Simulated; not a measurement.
**VH2 (Fm-3m): frozen displacement of one atom, by script**

Wanted for VH2 (Fm-3m): a frozen displacement of one atom.

Program: an electronic-structure code, driven from Python. Level of theory: DFT PBEsol, plane waves, PAW. These are calculated values, not measurements.

## 1. The system

Symmetry: Fm-3m, No. 225, cubic system. The conventional cell has a = 4.271 Å, b = 4.271 Å, c = 4.271 Å, α = 90.00°, β = 90.00°, γ = 90.00°. V (site symmetry m-3m) has 8 H at 1.85 Å as nearest neighbours. H (site symmetry -43m) has 4 V at 1.85 Å as nearest neighbours.

The script holds or builds the structure itself.

## 2. The script

Contents of vh2_push.py:

```python
"""Frozen displacement of one atom in VH2."""

import dft as az
import numpy as np

lattice = az.Lattice.of(
    [0.0, 2.1355, 2.1355],
    [2.1355, 0.0, 2.1355],
    [2.1355, 2.1355, 0.0],
)
sites = [
    ("V", [0.0, 0.0, 0.0]),
    ("H", [0.25, 0.25, 0.25]),
    ("H", [0.75, 0.75, 0.75]),
]
vh2 = az.Crystal(lattice=lattice)
for symbol, position in sites:
    vh2 = vh2.atom(symbol, position)
vh2 = vh2.moments(V=1.0)

inverse = np.linalg.inv(np.array(vh2.lattice.vectors))
home = np.array(vh2.sites[2].position)
values = np.linspace(-0.05, 0.05, 5)
energies, pulls = [], []
for shift in values:
    moved = vh2.move(2, to=home + shift * inverse[0])
    calculation = (
        moved.calculation()
        .functional("PBEsol")
        .occupations("Fermi-Dirac", width=0.1)
        .spin("collinear")
        .kpoints(9)
        .forces()
    )
    data = calculation.run(threads=1).report
    energies.append(data["free_energy_ev"])
    pulls.append(data["forces_ev_ang"][2][0])

# the force is minus the slope of the free energy
print("shift (A)   dE (eV)   force along x (eV/A)")
for shift, e, f in zip(values, energies, pulls):
    print(f"{shift:8.3f} {e - energies[2]:10.5f} {f:12.4f}")
print(f"stiffness from energies {2 * np.polyfit(values, energies, 2)[0]:.3f}, from forces {-np.polyfit(values, pulls, 1)[0]:.3f} eV/A^2")
```

## 3. Running it

Command:

```sh
python vh2_push.py
```

Standard output:

```text
DeckWarning: basis.ecutwfc = 420 eV, auto-derived from the records' recommended cutoffs: set by V (normal level)
RunWarning: the starting moments were not kept: the SCF closed with an absolute magnetisation of 2.5e-6 μB, where they sum to 1 μB in size (1 site). That is at most 0.1 of that sum. Measured as dr2_m measures the in/out step, that magnetisation stands 4.3e-12 eV from none, at or under the dr2_threshold of 1.0e-7 eV: it is no larger than a step whose dr2_m would equal this threshold. The system may hold no moment; this SCF shows only that its start led to no more than that. To try another start: raise the starting moments (crystal.atoms[].spin, magnetization.per_species, magnetization.initial_magnetization, or on a non-collinear deck that types none of these the spinor_matrix: blocks that [...]
shift (A)   dE (eV)   force along x (eV/A)
  -0.050    0.00636       0.2543
  -0.025    0.00159       0.1273
   0.000    0.00000       0.0000
   0.025    0.00159      -0.1273
   0.050    0.00636      -0.2543
stiffness from energies 5.089, from forces 5.087 eV/A^2
```

(Warnings from the package without file and line, shortened, repeats left out.)

It took 39 s on 1 thread of Arm Neoverse V1, shared host; peak memory 0.43 GiB.

Lines on the test bed's own set-up are left out of the output.

## 4. The runs side by side

The 5 runs, in the order started:

```
run  shift of atom 3 from run 1 (Å)  energy from run 3 (meV/atom)  SCF cycles  CPU time (s)
  1                           0.000                          2.12          11           9.2
  2                           0.025                          0.53          11           8.9
  3                           0.050                          0.00          10           1.7
  4                           0.075                          0.53          11             9
  5                           0.100                          2.12          11           9.1
```

Energies are free energies F = E - TS of the smeared occupations. 

## 5. Results

| quantity | value |
| --- | --- |
| runs compared | 5 |
| range of energy | 2.12 meV/atom |
| lowest point, shift of atom 3 from run 1 (Å) | 0.050 |

In words: The curvature of the energy gives 5.089 eV/Å² and the slope of the force 5.087 eV/Å², a positive curvature. Caveats:
- The SCF didn't keep the moments it started from (some shrank, vanished or turned); what is printed is the state reached.
- The mesh is modest for a metal, so energies can be off by several to tens of meV an atom and pressures by half a GPa or more; differences at equal mesh fare better.
- In a metal a curvature from energy changes of a few meV or less hangs on mesh and smearing, in size and even in sign.
- All periodic images of the atom move with it, so the curvature is one diagonal element of the zone-centre force constants and no normal mode; a positive value doesn't exclude soft modes in which several atoms move. The starting moments were not kept in at least one run, so it stands on a weaker or other magnetic state than the one typed.
